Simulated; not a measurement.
# HfSiO4: H on a O site

Aim: put H on a O site into a supercell of HfSiO4 (I4_1/amd host), relax it, and see where its spin, its levels and any extra charge sit.

Method: DFT PBE, scalar-relativistic, plane waves, PAW.

### 1 The starting structure

The structure is tetragonal, space group I4_1/amd (No. 141). The conventional cell has a = 6.572 Å, b = 6.572 Å, c = 5.963 Å, α = 90.00°, β = 90.00°, γ = 90.00°. Hf (site symmetry -4m2) has 8 O at 2.11 to 2.26 Å in its first shell of neighbours. Around Si (site symmetry -4m2) lie 4 O at 1.62 Å. O (site symmetry m) is surrounded by 1 Si at 1.62 Å and 2 Hf at 2.11 to 2.26 Å.

As a file:

```cif
data_structure
_symmetry_space_group_name_H-M 'I4_1/amd:1'
_symmetry_Int_Tables_number 141
_cell_length_a 6.5725
_cell_length_b 6.5725
_cell_length_c 5.9632
_cell_angle_alpha 90.000
_cell_angle_beta 90.000
_cell_angle_gamma 90.000
_cell_volume 257.60
loop_
_atom_site_label
_atom_site_type_symbol
_atom_site_symmetry_multiplicity
_atom_site_Wyckoff_symbol
_atom_site_fract_x
_atom_site_fract_y
_atom_site_fract_z
_atom_site_occupancy
Hf1 Hf 4 a 0.00000 0.50000 0.25000 1
Si1 Si 4 b 0.50000 0.00000 0.25000 1
O1 O 16 h 0.00000 0.81550 0.31980 1
```

The runs take a perfect supercell of 48 atoms; the defect goes to fractional position (0.000, 0.816, 0.160).

### 2 The perfect supercell

Input file input.yaml:

```yaml
crystal:
  lattice:
    - [6.5725, 0.0, 0.0]
    - [0.0, 6.5725, 0.0]
    - [0.0, 0.0, 11.9264]
  atoms:
    - { symbol: Hf, position: [0.0, 0.5, 0.125] }
    - { symbol: Hf, position: [0.5, 0.0, 0.375] }
    - { symbol: Hf, position: [0.0, 0.5, 0.625] }
    - { symbol: Hf, position: [0.5, 0.0, 0.875] }
    - { symbol: Hf, position: [0.0, 0.0, 0.0] }
    - { symbol: Hf, position: [0.0, 0.0, 0.5] }
    - { symbol: Hf, position: [0.5, 0.5, 0.25] }
    - { symbol: Hf, position: [0.5, 0.5, 0.75] }
    - { symbol: Si, position: [0.5, 0.0, 0.125] }
    - { symbol: Si, position: [0.0, 0.5, 0.375] }
    - { symbol: Si, position: [0.5, 0.0, 0.625] }
    - { symbol: Si, position: [0.0, 0.5, 0.875] }
    - { symbol: Si, position: [0.0, 0.0, 0.25] }
    - { symbol: Si, position: [0.5, 0.5, 0.0] }
    - { symbol: Si, position: [0.0, 0.0, 0.75] }
    - { symbol: Si, position: [0.5, 0.5, 0.5] }
    - { symbol: O, position: [0.0, 0.8155, 0.1599] }
    - { symbol: O, position: [0.5, 0.3155, 0.4099] }
    - { symbol: O, position: [0.0, 0.8155, 0.6599] }
    - { symbol: O, position: [0.5, 0.3155, 0.9099] }
    - { symbol: O, position: [0.6845, 0.0, 0.0349] }
    - { symbol: O, position: [0.1845, 0.5, 0.2849] }
    - { symbol: O, position: [0.6845, 0.0, 0.5349] }
    - { symbol: O, position: [0.1845, 0.5, 0.7849] }
    - { symbol: O, position: [0.0, 0.1845, 0.1599] }
    - { symbol: O, position: [0.0, 0.1845, 0.6599] }
    - { symbol: O, position: [0.5, 0.6845, 0.4099] }
    - { symbol: O, position: [0.5, 0.6845, 0.9099] }
    - { symbol: O, position: [0.3155, 0.0, 0.0349] }
    - { symbol: O, position: [0.3155, 0.0, 0.5349] }
    - { symbol: O, position: [0.8155, 0.5, 0.2849] }
    - { symbol: O, position: [0.8155, 0.5, 0.7849] }
    - { symbol: O, position: [0.5, 0.1845, 0.2151] }
    - { symbol: O, position: [0.0, 0.6845, 0.4651] }
    - { symbol: O, position: [0.5, 0.1845, 0.7151] }
    - { symbol: O, position: [0.0, 0.6845, 0.9651] }
    - { symbol: O, position: [0.1845, 0.0, 0.3401] }
    - { symbol: O, position: [0.6845, 0.5, 0.0901] }
    - { symbol: O, position: [0.1845, 0.0, 0.8401] }
    - { symbol: O, position: [0.6845, 0.5, 0.5901] }
    - { symbol: O, position: [0.0, 0.3155, 0.4651] }
    - { symbol: O, position: [0.5, 0.8155, 0.2151] }
    - { symbol: O, position: [0.0, 0.3155, 0.9651] }
    - { symbol: O, position: [0.5, 0.8155, 0.7151] }
    - { symbol: O, position: [0.3155, 0.5, 0.0901] }
    - { symbol: O, position: [0.8155, 0.0, 0.3401] }
    - { symbol: O, position: [0.3155, 0.5, 0.5901] }
    - { symbol: O, position: [0.8155, 0.0, 0.8401] }
basis:
  ecutwfc: 420
  fft_grid_basis: typed
kpoints:
  mp_grid: { grid: [2, 2, 1] }
hamiltonian:
  xc: pbe
  pseudopotentials: { kind: paw }
scf:
  occupations: { method: gaussian, width: 0.05 }
output:
  forces: true
  stress: false
  eigenvalues: true
  bader: false
  write_density: true
  volumetric_format: npy
```

On the command line:

```console
$ dft run input.yaml --threads 4 --pin off --max-ram 10240MiB --backend cpu --events-out ev --progress --plain --runs-dir out
```

What it wrote (excerpt; [...] marks lines left out):

```text
Warning: RAYON_NUM_THREADS=4 ignored (pool sized by the plan → 4); use --threads N
[...]
Pseudopotentials: kind: paw
Pseudopotential: Hf, paw, valence charge 26, recommended cutoff 420 eV (normal), Hf.paw
Pseudopotential: Si, paw, valence charge 4, recommended cutoff 420 eV (normal), Si.paw
Pseudopotential: O, paw, valence charge 6, recommended cutoff 420 eV (normal), O.paw
Functional definition: PBE
[...]
Crystal: 48 atoms, lattice volume = 515.194 Å³
Basis set: ecut = 420 eV, 10083 PW (Γ), exchange–correlation on 90×90×160 points (8 copies of the dense FFT grid, shifted against one another)
Bands: 264, of which v1, the nominal top of the filled ones, is band 216 counted from 1 (215 counted from 0)
[...]
SCF iter   8: F=-149086.527703 eV  HF=-149086.527703 eV  |F-HF|=8.85e-9  |Δ(HF+E_count)|=   5.57e-8  Δρ=2.61e-6  dr2=4.74e-8  ethr=2.31e-11  ⟨swp⟩=8.7  Hψ=3028  notcnv=0
[...]
SCF converged after 8 iterations
Free energy (F): -149086.527703 eV
[...]
E sigma→0 (E₀):  -149086.527703 eV
Fermi energy:    12.818034 eV
[...]
--- Forces (eV/Å), atoms counted from 1 ---
  atom   1  Hf    -0.00000000    -0.00000000     0.00000000
  atom   2  Hf    -0.00000000    -0.00000000    -0.00000000
  atom   3  Hf    -0.00000000    -0.00000000    -0.00000000
  atom   4  Hf    -0.00000000    -0.00000000    -0.00000000
  atom   5  Hf    -0.00000000    -0.00000000     0.00000000
  atom   6  Hf    -0.00000000    -0.00000000     0.00000000
  atom   7  Hf    -0.00000000    -0.00000000     0.00000000
  atom   8  Hf    -0.00000000    -0.00000000    -0.00000000
[...]
--- Band table (eV) ---
[...]
```

Wall time 4.9 s (4 threads of Intel Xeon Platinum 8488C (Sapphire Rapids), shared host); peak memory 2.1 GiB.

### 3 Relaxing the defect cell

Atoms within 3.2 Å of the site are nudged at random by about 0.03 Å, and the nearest get small starting moments, so that symmetry and spin can break.

Input file input.yaml:

```yaml
crystal:
  lattice:
    - [6.5725, 0.0, 0.0]
    - [0.0, 6.5725, 0.0]
    - [0.0, 0.0, 11.9264]
  atoms:
    - { symbol: Hf, position: [0.0035796128, 0.5042697273, 0.1253998654], spin: 0.5 }
    - { symbol: Hf, position: [0.5, 0.0, 0.375] }
    - { symbol: Hf, position: [0.0, 0.5, 0.625] }
    - { symbol: Hf, position: [0.5, 0.0, 0.875] }
    - { symbol: Hf, position: [-0.0097239853, -0.0030334888, 0.0004464735], spin: 0.5 }
    - { symbol: Hf, position: [0.0, 0.0, 0.5] }
    - { symbol: Hf, position: [0.5, 0.5, 0.25] }
    - { symbol: Hf, position: [0.5, 0.5, 0.75] }
    - { symbol: Si, position: [0.5, 0.0, 0.125] }
    - { symbol: Si, position: [0.0, 0.5, 0.375] }
    - { symbol: Si, position: [0.5, 0.0, 0.625] }
    - { symbol: Si, position: [0.0, 0.5, 0.875] }
    - { symbol: Si, position: [-0.0062075329, -0.005391356, 0.2534525299], spin: 0.5 }
    - { symbol: Si, position: [0.5, 0.5, 0.0] }
    - { symbol: Si, position: [0.0, 0.0, 0.75] }
    - { symbol: Si, position: [0.5, 0.5, 0.5] }
    - { symbol: H, position: [0.0003042038, 0.8211961085, 0.1598322588], spin: 0.5 }
    - { symbol: O, position: [0.5, 0.3155, 0.4099] }
    - { symbol: O, position: [0.0, 0.8155, 0.6599] }
    - { symbol: O, position: [0.5, 0.3155, 0.9099] }
    - { symbol: O, position: [0.6836665281, 0.0015663059, 0.0336170873] }
    - { symbol: O, position: [0.1808810525, 0.4934919516, 0.289534125] }
    - { symbol: O, position: [0.6845, 0.0, 0.5349] }
    - { symbol: O, position: [0.1845, 0.5, 0.7849] }
    - { symbol: O, position: [0.0024307297, 0.1823815814, 0.158685141] }
    - { symbol: O, position: [0.0, 0.1845, 0.6599] }
    - { symbol: O, position: [0.5, 0.6845, 0.4099] }
    - { symbol: O, position: [0.5, 0.6845, 0.9099] }
    - { symbol: O, position: [0.3125743457, -0.002386877, 0.0326087906] }
    - { symbol: O, position: [0.3155, 0.0, 0.5349] }
    - { symbol: O, position: [0.8118103577, 0.4964522553, 0.2834022662] }
    - { symbol: O, position: [0.8155, 0.5, 0.7849] }
    - { symbol: O, position: [0.5, 0.1845, 0.2151] }
    - { symbol: O, position: [0.0, 0.6845, 0.4651] }
    - { symbol: O, position: [0.5, 0.1845, 0.7151] }
    - { symbol: O, position: [0.0065992857, 0.6832220205, 0.964949342] }
    - { symbol: O, position: [0.1864564167, -0.005883292, 0.3434113189] }
    - { symbol: O, position: [0.6898624449, 0.4973840701, 0.0839540132] }
    - { symbol: O, position: [0.1845, 0.0, 0.8401] }
    - { symbol: O, position: [0.6845, 0.5, 0.5901] }
    - { symbol: O, position: [0.0, 0.3155, 0.4651] }
    - { symbol: O, position: [0.5, 0.8155, 0.2151] }
    - { symbol: O, position: [0.0, 0.3155, 0.9651] }
    - { symbol: O, position: [0.5, 0.8155, 0.7151] }
    - { symbol: O, position: [0.3176511534, 0.4938906075, 0.0907623166] }
    - { symbol: O, position: [0.8178354134, 0.0013862314, 0.3396342642] }
    - { symbol: O, position: [0.3155, 0.5, 0.5901] }
    - { symbol: O, position: [0.8155, 0.0, 0.8401] }
magnetization:
  spin_polarized: true
basis:
  ecutwfc: 420
  fft_grid_basis: typed
kpoints:
  mp_grid: { grid: [2, 2, 1] }
hamiltonian:
  xc: pbe
  pseudopotentials: { kind: paw }
scf:
  occupations: { method: gaussian, width: 0.05 }
output:
  forces: true
  stress: false
  eigenvalues: false
  bader: false
  write_density: false
  volumetric_format: npy
  populations: true
relax:
  adjacent_minimum: "off"
  max_steps: 30
  f_tol: 0.05
```

On the command line:

```console
$ dft run input.yaml --threads 4 --pin off --max-ram 10240MiB --backend cpu --events-out ev --progress --plain --runs-dir out
```

What it wrote:

```text
settings of this run that can trade accuracy for cost: output.eigenvalues: false. Do not mix this run's numbers with those of runs without the same settings; the input reference describes each key
Warning: RAYON_NUM_THREADS=4 ignored (pool sized by the plan → 4); use --threads N
Engine: dft, x86_64-unknown-linux-gnu
Pseudopotentials: kind: paw
Pseudopotential: Hf, paw, valence charge 26, recommended cutoff 420 eV (normal), Hf.paw
Pseudopotential: Si, paw, valence charge 4, recommended cutoff 420 eV (normal), Si.paw
Pseudopotential: H, paw, valence charge 1, recommended cutoff 420 eV (normal), H.paw
Pseudopotential: O, paw, valence charge 6, recommended cutoff 420 eV (normal), O.paw
Functional definition: PBE
  parameter kappa = 0.804
  parameter beta = 0.06672455060314922
  exchange = pbe_x(kappa = kappa, mu = beta*pi^2/3)
  correlation = pbe_c(beta = beta)
Crystal: 48 atoms, lattice volume = 515.194 Å³
Basis set: ecut = 420 eV, 10083 PW (Γ), exchange–correlation on 90×90×160 points (8 copies of the dense FFT grid, shifted against one another)
Bands: 263, of which v1, the nominal top of the filled ones, is band 214 counted from 1 (213 counted from 0)
Symmetry: 1 space group operations
Space group: P1 (ITA 1), of the structure as read, at distance tolerance 8.0e-5 Å
Magnetic group: BNS 1.1 (UNI 1), of the structure as read, at distance tolerance 8.0e-5 Å
k-points: 4
Non-local potential: Hf, projectors of the file, l = 0: 3, l = 1: 2, l = 2: 2, l = 3: 3
Non-local potential: Si, projectors of the file, l = 0: 2, l = 1: 2, l = 2: 2
Non-local potential: H, projectors of the file, l = 0: 2, l = 1: 1
Non-local potential: O, projectors of the file, l = 0: 2, l = 1: 2, l = 2: 1
PAW form: soft (Blöchl's): semilocal exchange-correlation on the pseudo side does not see the compensation charge
PAW one-centre angular grid: Hf, 590 points (default); XC on 64 Gauss nodes
PAW one-centre angular grid: Si, 110 points (default); XC on 64 Gauss nodes
PAW one-centre angular grid: H, 110 points (default); XC on 64 Gauss nodes
PAW one-centre angular grid: O, 110 points (default); XC on 64 Gauss nodes
Initial density: superposition of atomic densities (chi_scale 0.1, normalization cell, long waves kept (reshape's long-wave potential 0.58 eV rms))
Starting moments: Σ|m| = 2 μB on 4 of 48 sites
Initial wavefunctions: pseudopotential atomic-orbital guess
Functional: x = pbe(κ = 0.804, μ = 0.2195149727645171), c = pbe(β = 0.06672455060314922)
SCF iter   1: F=—  HF=-148559.534013 eV  |F-HF|=—  |Δ(HF+E_count)|=         —  Δρ=5.33e-2 (↑5.29e-2 ↓5.33e-2)  dr2=1.03e2  dr2_m=1.33e-1  M=1.000 μB ∫|m|=1.145 μB  β_m=0.30  ethr=3.10e-3  ⟨swp⟩=6.0  Hψ=7357  notcnv=0  defer=195
Mixer restart at iter 1: flushing history
preconditioner: auto → Resta (q_TF=auto, 2.644 Å⁻¹)  ε∞=5.0  [insulator: Δε(μ)=0.088 eV  Ē_g=15.680 eV  σ=0.050 eV  W_gap=0.52  n_scr=150 (ndim 8)  ℏωp=31.2 eV  f_vac=0.000  D(μ)=8.49/eV (n_scr^D=46)  ε∞_Penn≈5.0]
spin=Collinear: Resta preconditioning applied to the charge; magnetization (m = ρ↑ − ρ↓) channel mixes plain (no charge-response kernel on spin).
SCF iter   2: F=—  HF=-148541.998784 eV  |F-HF|=—  |Δ(HF+E_count)|=    1.75e1  Δρ=3.58e-2 (↑3.48e-2 ↓3.58e-2)  dr2=4.32e1  dr2_m=6.83e-2  M=1.000 μB ∫|m|=1.107 μB  β_m=0.53  ethr=3.10e-3  ⟨swp⟩=3.0  Hψ=4160  notcnv=0  defer=348
preconditioner: auto → Kerker (q_TF=auto, 2.644 Å⁻¹)  [metal: Δε(μ)=0.035 eV  Ē_g=15.347 eV  σ=0.050 eV  W_gap=0.37  n_scr=150 (ndim 8)  ℏωp=31.2 eV  f_vac=0.000  D(μ)=6.21/eV (n_scr^D=36)]
spin=Collinear: Kerker preconditioning applied to the charge; magnetization (m = ρ↑ − ρ↓) channel mixes plain (no charge-response kernel on spin).
SCF iter   3: F=—  HF=-148530.419117 eV  |F-HF|=—  |Δ(HF+E_count)|=    1.16e1  Δρ=1.26e-2 (↑1.21e-2 ↓1.26e-2)  dr2=4.19e0  dr2_m=1.17e-2  M=0.968 μB ∫|m|=1.043 μB  β_m=0.50  ethr=3.10e-3  ⟨swp⟩=3.6  Hψ=4343  notcnv=0  defer=344
[... 115 lines left out ...]
    - { symbol: O, position: [-0.00011723048232810439, 0.8169429893456975, 0.6582358335873247] }
    - { symbol: O, position: [0.49981855688887344, 0.3101138972164954, 0.9105738430762788] }
    - { symbol: O, position: [0.6862644664287146, -0.009426353014842674, 0.03499179066265343] }
    - { symbol: O, position: [0.18393214380018774, 0.5028194413276021, 0.28128946080199757] }
    - { symbol: O, position: [0.6856403601215605, 0.0024236321201832104, 0.5367372665167985] }
    - { symbol: O, position: [0.18567478003777954, 0.5014269334878175, 0.7844140970647867] }
    - { symbol: O, position: [-0.00013298001151087994, 0.15888574405576175, 0.15580851680448557] }
    - { symbol: O, position: [2.0756318941566377e-5, 0.18911084435001044, 0.6601945005747972] }
    - { symbol: O, position: [0.49972408787467454, 0.6883144923877232, 0.4099907020314673] }
    - { symbol: O, position: [0.5001584350588344, 0.6815567725133503, 0.9085937411212474] }
    - { symbol: O, position: [0.3132390371849392, -0.009679248878834892, 0.03502361451411607] }
    - { symbol: O, position: [0.3144737789107739, 0.0024443282128528963, 0.5366881648446492] }
    - { symbol: O, position: [0.8159788811933433, 0.5034171874187136, 0.28124837945153724] }
    - { symbol: O, position: [0.8143023892068093, 0.5011232802735627, 0.7843865207727343] }
    - { symbol: O, position: [0.5001513980263855, 0.1866733326726602, 0.2130613901562186] }
    - { symbol: O, position: [0.00023875072849010526, 0.6933753842408217, 0.463425154491579] }
    - { symbol: O, position: [0.4999454764498556, 0.1849317103062021, 0.716577929103416] }
    - { symbol: O, position: [-2.0506214977631687e-5, 0.6784558365371803, 0.9680509352109113] }
    - { symbol: O, position: [0.1881720189003093, 0.019281525878517673, 0.3447204488214661] }
    - { symbol: O, position: [0.6856645011819706, 0.49884476585067056, 0.08911519486175443] }
    - { symbol: O, position: [0.18592242672280757, -0.004165495220896513, 0.8383024655096047] }
    - { symbol: O, position: [0.6850196319881625, 0.5015761270574313, 0.590274226994776] }
    - { symbol: O, position: [-0.00034148917645646456, 0.32478006487794236, 0.4655248862171848] }
    - { symbol: O, position: [0.49968411160626885, 0.8153567816073637, 0.2167772928350922] }
    - { symbol: O, position: [-4.34191539673417e-5, 0.3096607371255693, 0.9626382744375878] }
    - { symbol: O, position: [0.49980863244530915, 0.8136794767884841, 0.7155032594323812] }
    - { symbol: O, position: [0.3141107214182435, 0.49896127550038866, 0.08910484201666957] }
    - { symbol: O, position: [0.8121668382538023, 0.01805498872268222, 0.3445474667200205] }
    - { symbol: O, position: [0.3148038928569504, 0.5012339420699918, 0.5902053442969082] }
    - { symbol: O, position: [0.8136428545467614, -0.004178857250392234, 0.8382509769459825] }
--- Löwdin populations: 48 sites ---
  site symbol       q [e]    m [muB]
     0     Hf     24.5781     0.2575
     1     Hf     24.5008     0.0448
     2     Hf     24.4816     0.0036
     3     Hf     24.4841     0.0042
     4     Hf     24.6036     0.2575
     5     Hf     24.4899     0.0011
     6     Hf     24.4806     0.0038
     7     Hf     24.4828     0.0024
     8     Si      2.3386     0.0018
     9     Si      2.3437     0.0132
    10     Si      2.3333     0.0005
    11     Si      2.3389     0.0163
    12     Si      2.6700     0.2677
    13     Si      2.3330     0.0012
    14     Si      2.3311     0.0020
    15     Si      2.3318     0.0008
    16      H      1.1690    -0.0103
    17      O      6.7158     0.0016
    18      O      6.7167     0.0009
    19      O      6.7234     0.0000
    20      O      6.7220    -0.0007
    21      O      6.7220     0.0007
    22      O      6.7197     0.0007
    23      O      6.7201     0.0016
    24      O      6.7122     0.0097
    25      O      6.7168    -0.0000
    26      O      6.7223     0.0002
    27      O      6.7160     0.0002
    28      O      6.7224    -0.0007
    29      O      6.7196     0.0007
    30      O      6.7219     0.0006
    31      O      6.7200     0.0016
    32      O      6.7223     0.0003
    33      O      6.7204     0.0041
    34      O      6.7183    -0.0001
    35      O      6.7010    -0.0043
    36      O      6.7027     0.0255
    37      O      6.7185    -0.0015
    38      O      6.7146     0.0023
    39      O      6.7180     0.0003
    40      O      6.7131     0.0003
    41      O      6.7243    -0.0001
    42      O      6.7071     0.0040
    43      O      6.7170     0.0004
    44      O      6.7186    -0.0015
    45      O      6.7028     0.0246
    46      O      6.7180     0.0003
    47      O      6.7146     0.0023
  spilling = 0.005824 (of n_electrons = 427.000000)
settings of this run that can trade accuracy for cost: output.eigenvalues: false. Do not mix this run's numbers with those of runs without the same settings; the input reference describes each key
```

It took 2 min on 4 threads of Intel Xeon Platinum 8488C (Sapphire Rapids), shared host; peak memory 2.9 GiB.

```
step  energy from step 1 (eV)  largest force component (eV/Å)
   1                    0.000                           2.890
   2                   -0.470                           1.681
   3                   -0.612                           0.641
   4                   -0.654                           0.282
   5                   -0.661                           0.089
   6                   -0.663                           0.051
   7                   -0.663                           0.013
```

(Part 1 of 3 ends here.)
